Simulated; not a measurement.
**SiGeH3 (quartet): one geometry, many settings**

Aim: run SiGeH3 (quartet) at one geometry under a spread of methods and options, and see what each costs and gives.

The runs use an electronic-structure code, Gaussian basis; the settings change from run to run.

21 further runs of the same task are left out: 2 for a mislabelled method, 9 that didn't finish, 10 set aside as unsound or not needed.

## (1) The geometry

The geometry is a PBE0/def2-TZVP stationary point (not a proven minimum) of the parent state, kept for this charge and spin. No spin-orbit coupling is included. The filled d shell of Ge may be among the frozen orbitals whatever the setting's name suggests; the logs give the count.

5 atoms, charge 0, spin multiplicity 4.

Atoms are counted from 1 here; the program's logs count them from 0.

Bond lengths: Si1–Ge2 2.352 Å, Si1–H3 1.492 Å, Si1–H4 1.492 Å, Ge2–H5 1.595 Å. Angles: Ge2–Si1–H3 129.6°, Ge2–Si1–H4 123.5°, H3–Si1–H4 106.9°, Si1–Ge2–H5 86.6°.

## (2) BCCD(T) on UHF/cc-pVDZ

in.yaml

```yaml
crystal:
  periodic: [false, false, false]
  atoms:
    - {symbol: Si, position_ang: [0.000000, 0.018056, 1.651607]}
    - {symbol: Ge, position_ang: [0.000000, -0.028376, -0.700224]}
    - {symbol: H, position_ang: [0.000000, 1.185718, 2.580640]}
    - {symbol: H, position_ang: [0.000000, -1.209392, 2.499223]}
    - {symbol: H, position_ang: [0.000000, 1.565561, -0.637062]}
basis:
  gaussian: {orbitals: cc-pVDZ}
magnetization: {spin_polarized: true, initial_magnetization: 3}
correlation: {method: bccd_t, electrons: outside_noble_gas}
```

On the command line:

```console
$ dft run in.yaml --threads 1 --pin off --events-out ev --progress --plain --max-ram 2393MiB
```

Standard output, cut to the lines that bear on the results:

```text
Functional definition: HF
  name "HF"
  cite "Fock, Z. Phys. 61, 126 (1930) doi:10.1007/BF01340294"
  parent pbe
[...]
641 factors; integrals over basis functions are off by at most 1.4e-3 eV
[...]
mean field -64378.92685014 eV, -2365.8819241389 hartree, gradient 2.3e-6 eV, S^2 3.778744; 2 other end points of the search recorded, 0 dependent functions left out
determinant -64378.92685014 eV, -2365.8819241389 hartree, with singles and doubles -64383.99073072 eV, -2366.0680183175 hartree
determinant -64376.75561611 eV, -2365.8021327598 hartree, with singles and doubles -64382.06373963 eV, -2365.9972027013 hartree
determinant -64376.33760512 eV, -2365.7867711393 hartree, with singles and doubles -64381.64509872 eV, -2365.9818179314 hartree
19 core orbitals not correlated: weight in the atoms' cores, before any rotation towards them, 1.000 or more for the frozen orbitals, at most 0.000 for the correlated occupied ones
reference -64378.92685014 eV, -2365.8819241389 hartree; 7, 4 occupied and 34, 37 virtual orbitals, 641 factors
second order -3.99935392 eV of doubles, -0.00000000 eV of singles
cycle   1  -5.05939003 eV  change    4.5e-3 eV  update   4.2e-3
[...]
cycle   9  -5.05845967 eV  change    8.8e-6 eV  update   1.3e-5
perturbative correction -0.14596195 eV, -0.0053640029 hartree
Total energy: -64384.13127177 eV, -2366.0731831060 hartree
```

Run time: 4.8 s. Hardware: 1 thread of Arm Neoverse V1, shared host.

From the report: ⟨S²⟩ of the determinant 3.779 (pure quartet: 3.75); correlation -5.2044 eV; largest double amplitude 0.03.

## (3) BCCD(T) on UHF/6-31G

in.yaml: that of step 2 with these lines changed.

```diff
@@ -9,4 +9,6 @@
 basis:
-  gaussian: {orbitals: cc-pVDZ}
+  gaussian: {orbitals: 6-31G}
 magnetization: {spin_polarized: true, initial_magnetization: 3}
 correlation: {method: bccd_t, electrons: outside_noble_gas}
+scf: {omitted_lower_state_checks: [cluster_reference]}
+output: {forces: true}
```

The command is unchanged.

Standard output, cut to the lines that bear on the results:

```text
Functional definition: HF
  name "HF"
  cite "Fock, Z. Phys. 61, 126 (1930) doi:10.1007/BF01340294"
  parent pbe
[...]
486 factors; integrals over basis functions are off by at most 4.1e-4 eV
[...]
mean field -64369.12270502 eV, -2365.5216284511 hartree, gradient 2.7e-6 eV, S^2 3.771768; 0 other end points of the search recorded, 0 dependent functions left out
19 core orbitals not correlated: weight in the atoms' cores, before any rotation towards them, 0.999 or more for the frozen orbitals, at most 0.001 for the correlated occupied ones
reference -64369.12270502 eV, -2365.5216284511 hartree; 7, 4 occupied and 22, 25 virtual orbitals, 486 factors
second order -2.02238496 eV of doubles, -0.00000000 eV of singles
cycle   1  -2.53936113 eV  change   -5.2e-1 eV  update   6.7e-2
[...]
cycle  14  -2.82873638 eV  change   -6.2e-7 eV  update   1.1e-6
perturbative correction -0.04995480 eV, -0.0018358049 hartree
[...]
Total energy: -64372.00139620 eV, -2365.6274184006 hartree
Atom 0 at     0.000000     0.018056     1.651607 Å, force     0.000000    -1.236454     1.893080 eV/Å
Atom 1 at     0.000000    -0.028376    -0.700224 Å, force    -0.000000     0.974046    -0.542461 eV/Å
Atom 2 at     0.000000     1.185718     2.580640 Å, force     0.000000     0.673570    -0.281097 eV/Å
Atom 3 at     0.000000    -1.209392     2.499223 Å, force    -0.000000    -0.465520     0.081400 eV/Å
Atom 4 at     0.000000     1.565561    -0.637062 Å, force    -0.000000     0.054358    -1.150922 eV/Å
Dipole moment:    -0.000000    -0.045598    -0.213997 e Å
Checks for a lower state left out: cluster_reference
```

It took 3.3 s on 1 thread of Arm Neoverse V1, shared host.

From the report: ⟨S²⟩ of the determinant 3.772 (pure quartet: 3.75); correlation -2.8787 eV; largest double amplitude 0.05.

## (4) CCSDT(Q) on ROHF/STO-3G

in.yaml: that of step 3 with these lines changed.

```diff
@@ -9,6 +9,4 @@
 basis:
-  gaussian: {orbitals: 6-31G}
-magnetization: {spin_polarized: true, initial_magnetization: 3}
-correlation: {method: bccd_t, electrons: outside_noble_gas}
-scf: {omitted_lower_state_checks: [cluster_reference]}
-output: {forces: true}
+  gaussian: {orbitals: STO-3G}
+magnetization: {spin_polarized: false, initial_magnetization: 3}
+correlation: {method: ccsdt_q, electrons: outside_noble_gas}
```

Launched as before.

Standard output, cut to the lines that bear on the results:

```text
Functional definition: HF
  name "HF"
  cite "Fock, Z. Phys. 61, 126 (1930) doi:10.1007/BF01340294"
  parent pbe
[...]
424 factors; integrals over basis functions are off by at most 3.5e-8 eV
[...]
mean field -63645.11651887 eV, -2338.9148918591 hartree, gradient 4.2e-6 eV, S^2 3.750000; 1 other end points of the search recorded, 0 dependent functions left out
determinant -63645.11651887 eV, -2338.9148918591 hartree, with singles and doubles -63647.29378515 eV, -2338.9949049190 hartree
determinant -63641.97968013 eV, -2338.7996151615 hartree, with singles and doubles -63644.34407860 eV, -2338.8865052027 hartree
19 core orbitals not correlated, not the lowest: weight in the atoms' cores, before any rotation towards them, 0.560 or more for the frozen orbitals, at most 0.418 for the correlated occupied ones
reference -63645.11651887 eV, -2338.9148918591 hartree; 7, 4 occupied and 4, 7 virtual orbitals, 424 factors
second order -1.31482836 eV of doubles, -0.04545851 eV of singles
cycle   1  -1.84059762 eV  change   -4.8e-1 eV  update   6.8e-2
[...]
cycle  14  -2.20461392 eV  change    7.7e-7 eV  update   1.2e-6
perturbative correction -0.00073025 eV, -0.0000268363 hartree
Total energy: -63647.32186305 eV, -2338.9959367628 hartree
```

It took 1.1 s on 1 thread of Arm Neoverse V1, shared host.

From the report: correlation -2.2053 eV; T1 0.016; largest double amplitude 0.07.

## (5) MP2 on UHF/cc-pVDZ

in.yaml: that of step 4 with these lines changed.

```diff
@@ -9,4 +9,4 @@
 basis:
-  gaussian: {orbitals: STO-3G}
-magnetization: {spin_polarized: false, initial_magnetization: 3}
-correlation: {method: ccsdt_q, electrons: outside_noble_gas}
+  gaussian: {orbitals: cc-pVDZ}
+magnetization: {spin_polarized: true, initial_magnetization: 3}
+correlation: {method: mp2, electrons: outside_noble_gas}
```

Launched as before.

Standard output:

```text
Functional definition: HF
  name "HF"
  cite "Fock, Z. Phys. 61, 126 (1930) doi:10.1007/BF01340294"
  parent pbe
  exchange = exact_x
  correlation = 0
641 factors; integrals over basis functions are off by at most 1.4e-3 eV
mean field evaluation 1: about -64377.7152 eV, gradient 8.6e0 eV
mean field evaluation 2: about -64377.7343 eV, gradient 8.6e0 eV
mean field evaluation 4: about -64378.8838 eV, gradient 1.2e0 eV
mean field evaluation 8: about -64378.9268 eV, gradient 7.3e-3 eV
mean field -64378.92685014 eV, -2365.8819241389 hartree, gradient 2.3e-6 eV, S^2 3.778744; 0 other end points of the search recorded, 0 dependent functions left out
19 core orbitals not correlated: weight in the atoms' cores, before any rotation towards them, 1.000 or more for the frozen orbitals, at most 0.000 for the correlated occupied ones
reference -64378.92685014 eV, -2365.8819241389 hartree; 7, 4 occupied and 34, 37 virtual orbitals, 641 factors
second order -3.99935392 eV of doubles, -0.00000000 eV of singles
Total energy: -64382.92620406 eV, -2366.0288976844 hartree
```

It took 1.1 s on 1 thread of Arm Neoverse V1, shared host.

From the report: ⟨S²⟩ of the determinant 3.779 (pure quartet: 3.75).

## (6) CCSD(T) on UHF/6-31G*

in.yaml: that of step 5 with these lines changed.

```diff
@@ -9,4 +9,7 @@
 basis:
-  gaussian: {orbitals: cc-pVDZ}
+  gaussian: {orbitals: "6-31G*"}
 magnetization: {spin_polarized: true, initial_magnetization: 3}
-correlation: {method: mp2, electrons: outside_noble_gas}
+hamiltonian: {pseudopotentials: {relativity: none}}
+correlation: {method: ccsd_t, electrons: outside_noble_gas, diis_vectors: 1}
+accuracy: high
+scf: {omitted_lower_state_checks: [cluster_reference]}
```

The command is unchanged.

Standard output, cut to the lines that bear on the results:

```text
Functional definition: HF
  name "HF"
  cite "Fock, Z. Phys. 61, 126 (1930) doi:10.1007/BF01340294"
  parent pbe
[...]
1120 factors; integrals over basis functions are off by at most 4.4e-9 eV
[...]
mean field -64371.48058376 eV, -2365.6082788964 hartree, gradient 6.7e-8 eV, S^2 3.777627; 0 other end points of the search recorded, 0 dependent functions left out
19 core orbitals not correlated: weight in the atoms' cores, before any rotation towards them, 1.000 or more for the frozen orbitals, at most 0.000 for the correlated occupied ones
reference -64371.48058376 eV, -2365.6082788964 hartree; 7, 4 occupied and 34, 37 virtual orbitals, 1120 factors
second order -3.27708708 eV of doubles, -0.00000000 eV of singles
cycle   1  -3.92994385 eV  change   -6.5e-1 eV  update   7.4e-2
[...]
cycle  43  -4.25803053 eV  change  -7.6e-10 eV  update   1.0e-9
perturbative correction -0.12423767 eV, -0.0045656502 hartree
Total energy: -64375.86285196 eV, -2365.7693242825 hartree
Checks for a lower state left out: cluster_reference
```

It took 4.5 s on 1 thread of Arm Neoverse V1, shared host.

From the report: ⟨S²⟩ of the determinant 3.778 (pure quartet: 3.75); correlation -4.3823 eV; T1 0.019; largest double amplitude 0.04.

## (7) BCCD(T) on UHF/STO-3G

in.yaml: that of step 6 with these lines changed.

```diff
@@ -9,7 +9,7 @@
 basis:
-  gaussian: {orbitals: "6-31G*"}
+  gaussian: {orbitals: STO-3G}
 magnetization: {spin_polarized: true, initial_magnetization: 3}
-hamiltonian: {pseudopotentials: {relativity: none}}
-correlation: {method: ccsd_t, electrons: outside_noble_gas, diis_vectors: 1}
-accuracy: high
+hamiltonian: {pseudopotentials: {relativity: scalar}}
+correlation: {method: bccd_t, electrons: valence}
 scf: {omitted_lower_state_checks: [cluster_reference]}
+output: {forces: true}
```

Launched as before.

Standard output, cut to the lines that bear on the results:

```text
Functional definition: HF
  name "HF"
  cite "Fock, Z. Phys. 61, 126 (1930) doi:10.1007/BF01340294"
  parent pbe
[...]
310 factors; integrals over basis functions are off by at most 2.3e-5 eV
[...]
mean field -64115.12675342 eV, -2356.1874493943 hartree, gradient 8.4e-6 eV, S^2 3.772249; 0 other end points of the search recorded, 0 dependent functions left out
14 core orbitals not correlated: weight in the atoms' cores, before any rotation towards them, 0.999 or more for the frozen orbitals, at most 0.000 for the correlated occupied ones
reference -64115.12675342 eV, -2356.1874493943 hartree; 12, 9 occupied and 4, 7 virtual orbitals, 310 factors
second order -1.31611579 eV of doubles, -0.00000000 eV of singles
cycle   1  -1.77437980 eV  change   -4.6e-1 eV  update   6.5e-2
[...]
cycle  16  -2.10490406 eV  change    4.5e-7 eV  update   1.0e-6
perturbative correction -0.01971372 eV, -0.0007244660 hartree
[...]
Total energy: -64117.25137120 eV, -2356.2655276577 hartree
Relativity: scalar
Atom 0 at     0.000000     0.018056     1.651607 Å, force    -0.000000    -1.495931     2.051671 eV/Å
Atom 1 at     0.000000    -0.028376    -0.700224 Å, force     0.000000     3.080583     1.217137 eV/Å
Atom 2 at     0.000000     1.185718     2.580640 Å, force    -0.000000    -0.379599    -1.144653 eV/Å
Atom 3 at     0.000000    -1.209392     2.499223 Å, force     0.000000     0.687493    -0.719543 eV/Å
Atom 4 at     0.000000     1.565561    -0.637062 Å, force    -0.000000    -1.892545    -1.404613 eV/Å
Dipole moment:     0.000000    -0.089616    -0.275735 e Å
Checks for a lower state left out: cluster_reference
```

Run time: 1.3 s. Hardware: 1 thread of Arm Neoverse V1, shared host.

From the report: ⟨S²⟩ of the determinant 3.772 (pure quartet: 3.75); correlation -2.1246 eV; largest double amplitude 0.06.

## (8) BCCD on UHF/STO-3G

in.yaml: that of step 7 with these lines changed.

```diff
@@ -11,5 +11,2 @@
 magnetization: {spin_polarized: true, initial_magnetization: 3}
-hamiltonian: {pseudopotentials: {relativity: scalar}}
-correlation: {method: bccd_t, electrons: valence}
-scf: {omitted_lower_state_checks: [cluster_reference]}
-output: {forces: true}
+correlation: {method: bccd, electrons: outside_noble_gas}
```

Launched as before.

Standard output, cut to the lines that bear on the results:

```text
Functional definition: HF
  name "HF"
  cite "Fock, Z. Phys. 61, 126 (1930) doi:10.1007/BF01340294"
  parent pbe
[...]
310 factors; integrals over basis functions are off by at most 2.3e-5 eV
[...]
mean field -63645.22881702 eV, -2338.9190187398 hartree, gradient 9.1e-6 eV, S^2 3.772188; 1 other end points of the search recorded, 0 dependent functions left out
determinant -63645.22881702 eV, -2338.9190187398 hartree, with singles and doubles -63647.29576754 eV, -2338.9949777704 hartree
determinant -63642.23521907 eV, -2338.8090060444 hartree, with singles and doubles -63644.37493908 eV, -2338.8876393046 hartree
19 core orbitals not correlated, not the lowest: weight in the atoms' cores, before any rotation towards them, 0.640 or more for the frozen orbitals, at most 0.338 for the correlated occupied ones
reference -63645.22881702 eV, -2338.9190187398 hartree; 7, 4 occupied and 4, 7 virtual orbitals, 310 factors
second order -1.28367147 eV of doubles, -0.00000000 eV of singles
cycle   1  -2.06745398 eV  change   -5.0e-4 eV  update   2.6e-3
[...]
cycle   8  -2.06670800 eV  change    7.1e-6 eV  update   6.2e-6
Total energy: -63647.29552502 eV, -2338.9949688581 hartree
```

Wall time 0.51 s (1 thread of Arm Neoverse V1, shared host).

From the report: ⟨S²⟩ of the determinant 3.772 (pure quartet: 3.75); correlation -2.0667 eV; largest double amplitude 0.06.

## (9) CCSD/cc-pVDZ

in.yaml: that of step 8 with these lines changed.

```diff
@@ -9,4 +9,6 @@
 basis:
-  gaussian: {orbitals: STO-3G}
+  gaussian: {orbitals: cc-pVDZ}
 magnetization: {spin_polarized: true, initial_magnetization: 3}
-correlation: {method: bccd, electrons: outside_noble_gas}
+hamiltonian: {xc: {name: B3LYP}}
+correlation: {method: ccsd, electrons: outside_noble_gas, diis_vectors: 4}
+scf: {omitted_lower_state_checks: [cluster_reference]}
```

Launched as before.

Standard output, cut to the lines that bear on the results:

```text
Functional definition: B3LYP
  name "B3LYP"
  cite "Stephens, Devlin, Chabalowski & Frisch, J. Phys. Chem. 98, 11623 (1994) doi:10.1021/j100096a001"
  cite "Becke, Phys. Rev. A 38, 3098 (1988) doi:10.1103/PhysRevA.38.3098"
  cite "Lee, Yang & Parr, Phys. Rev. B 37, 785 (1988) doi:10.1103/PhysRevB.37.785"
  cite "Vosko, Wilk & Nusair, Can. J. Phys. 58, 1200 (1980) doi:10.1139/p80-159"
[...]
641 factors; integrals over basis functions are off by at most 1.4e-3 eV
[...]
mean field -64441.03096283 eV, -2368.1642081844 hartree, gradient 5.4e-6 eV, S^2 3.756245; 0 other end points of the search recorded, 0 dependent functions left out
19 core orbitals not correlated: weight in the atoms' cores, before any rotation towards them, 0.999 or more for the frozen orbitals, at most 0.000 for the correlated occupied ones
reference -64378.31612110 eV, -2365.8594802604 hartree; 7, 4 occupied and 34, 37 virtual orbitals, 641 factors
second order -4.29232103 eV of doubles, -0.24345844 eV of singles
cycle   1  -5.19026875 eV  change   -6.6e-1 eV  update   6.4e-2
[...]
cycle  13  -5.44377753 eV  change    2.5e-6 eV  update   8.2e-6
Total energy: -64383.75989863 eV, -2366.0595353948 hartree
Checks for a lower state left out: cluster_reference
```

It took 4.2 s on 1 thread of Arm Neoverse V1, shared host.

From the report: ⟨S²⟩ of the determinant 3.756 (pure quartet: 3.75); correlation -5.4438 eV; T1 0.024; largest double amplitude 0.03. The orbitals are Kohn-Sham ones, so correlation energy and T1 don't compare with those on Hartree-Fock orbitals.

## (10) CCSD/6-31G

in.yaml: that of step 9 with these lines changed.

```diff
@@ -9,6 +9,6 @@
 basis:
-  gaussian: {orbitals: cc-pVDZ}
+  gaussian: {orbitals: 6-31G}
 magnetization: {spin_polarized: true, initial_magnetization: 3}
-hamiltonian: {xc: {name: B3LYP}}
-correlation: {method: ccsd, electrons: outside_noble_gas, diis_vectors: 4}
-scf: {omitted_lower_state_checks: [cluster_reference]}
+hamiltonian: {xc: {name: PBE}}
+correlation: {method: ccsd, electrons: all}
+output: {forces: true}
```

Launched as before.

Standard output, cut to the lines that bear on the results:

```text
Functional definition: PBE
  name "PBE"
  cite "Perdew, Burke & Ernzerhof, Phys. Rev. Lett. 77, 3865 (1996) doi:10.1103/PhysRevLett.77.3865"
  parent pbe
[...]
486 factors; integrals over basis functions are off by at most 4.1e-4 eV
[...]
mean field -64416.56967441 eV, -2367.2652724155 hartree, gradient 4.8e-6 eV, S^2 3.753918; 1 other end points of the search recorded, 0 dependent functions left out
reference -64368.53131037 eV, -2365.4998950986 hartree; 26, 23 occupied and 22, 25 virtual orbitals, 486 factors
second order -8.10582694 eV of doubles, -0.46517898 eV of singles
cycle   1  -8.16320103 eV  change    3.9e-1 eV  update   7.3e-2
[...]
cycle  15  -8.58966065 eV  change    2.1e-6 eV  update   9.0e-7
[...]
Total energy: -64377.12097102 eV, -2365.8155593052 hartree
Atom 0 at     0.000000     0.018056     1.651607 Å, force     0.000000    -1.239827     1.857125 eV/Å
Atom 1 at     0.000000    -0.028376    -0.700224 Å, force    -0.000000     1.055271    -0.456485 eV/Å
Atom 2 at     0.000000     1.185718     2.580640 Å, force     0.000000     0.656106    -0.301141 eV/Å
Atom 3 at     0.000000    -1.209392     2.499223 Å, force    -0.000000    -0.452202     0.064639 eV/Å
Atom 4 at     0.000000     1.565561    -0.637062 Å, force    -0.000000    -0.019348    -1.164138 eV/Å
Dipole moment:     0.000000    -0.046679    -0.214551 e Å
```

Run time: 27 s. Hardware: 1 thread of Arm Neoverse V1, shared host; peak memory 0.32 GiB.

From the report: ⟨S²⟩ of the determinant 3.754 (pure quartet: 3.75); correlation -8.5897 eV; T1 0.014; largest double amplitude 0.04. The orbitals are Kohn-Sham ones, so correlation energy and T1 don't compare with those on Hartree-Fock orbitals.

## (11) All runs side by side

Where basis and cores are those of an earlier UCCSDT(Q)/cc-pVDZ run (-64384.1720 eV), and the state is the same kind, the miss against it is given.

| level | correlated | functions | energy (eV) | from UCCSDT(Q) (meV) | time |
| --- | --- | --- | --- | --- | --- |
| BCCD(T) on UHF/cc-pVDZ | outside noble gas | 60 | -64384.1313 | 40.7 | 4.8 s |
| BCCD(T) on UHF/6-31G | outside noble gas | 48 | -64372.0014 |  | 3.3 s |
| CCSDT(Q) on ROHF/STO-3G | outside noble gas | 30 | -63647.3219 |  | 1.1 s |
| MP2 on UHF/cc-pVDZ | outside noble gas | 60 | -64382.9262 | 1245.8 | 1.1 s |
| CCSD(T) on UHF/6-31G* | outside noble gas | 60 | -64375.8629 |  | 4.5 s |
| BCCD(T) on UHF/STO-3G (relativity set) | valence | 30 | -64117.2514 |  | 1.3 s |
| BCCD on UHF/STO-3G | outside noble gas | 30 | -63647.2955 |  | 0.51 s |
| CCSD/cc-pVDZ (on B3LYP orbitals) | outside noble gas | 60 | -64383.7599 | 412.1 | 4.2 s |
| CCSD/6-31G (on PBE orbitals) | all | 48 | -64377.1210 |  | 27 s |

## (12) Results

| quantity | value |
| --- | --- |
| runs | 9 |
| quickest | BCCD on UHF/STO-3G, 0.51 s |
| slowest | CCSD/6-31G (on PBE orbitals), 27 s |

**Reading.** Total energies in different bases, with other cores or another treatment of relativity can't be set against each other. CCSD/6-31G (on PBE orbitals) took 52 times as long as BCCD on UHF/STO-3G; the jobs differ in more than the method. Among the correlated runs with a miss given, it spans +41 to +1246 meV. Cores frozen from Kohn-Sham orbitals shift the total energy.
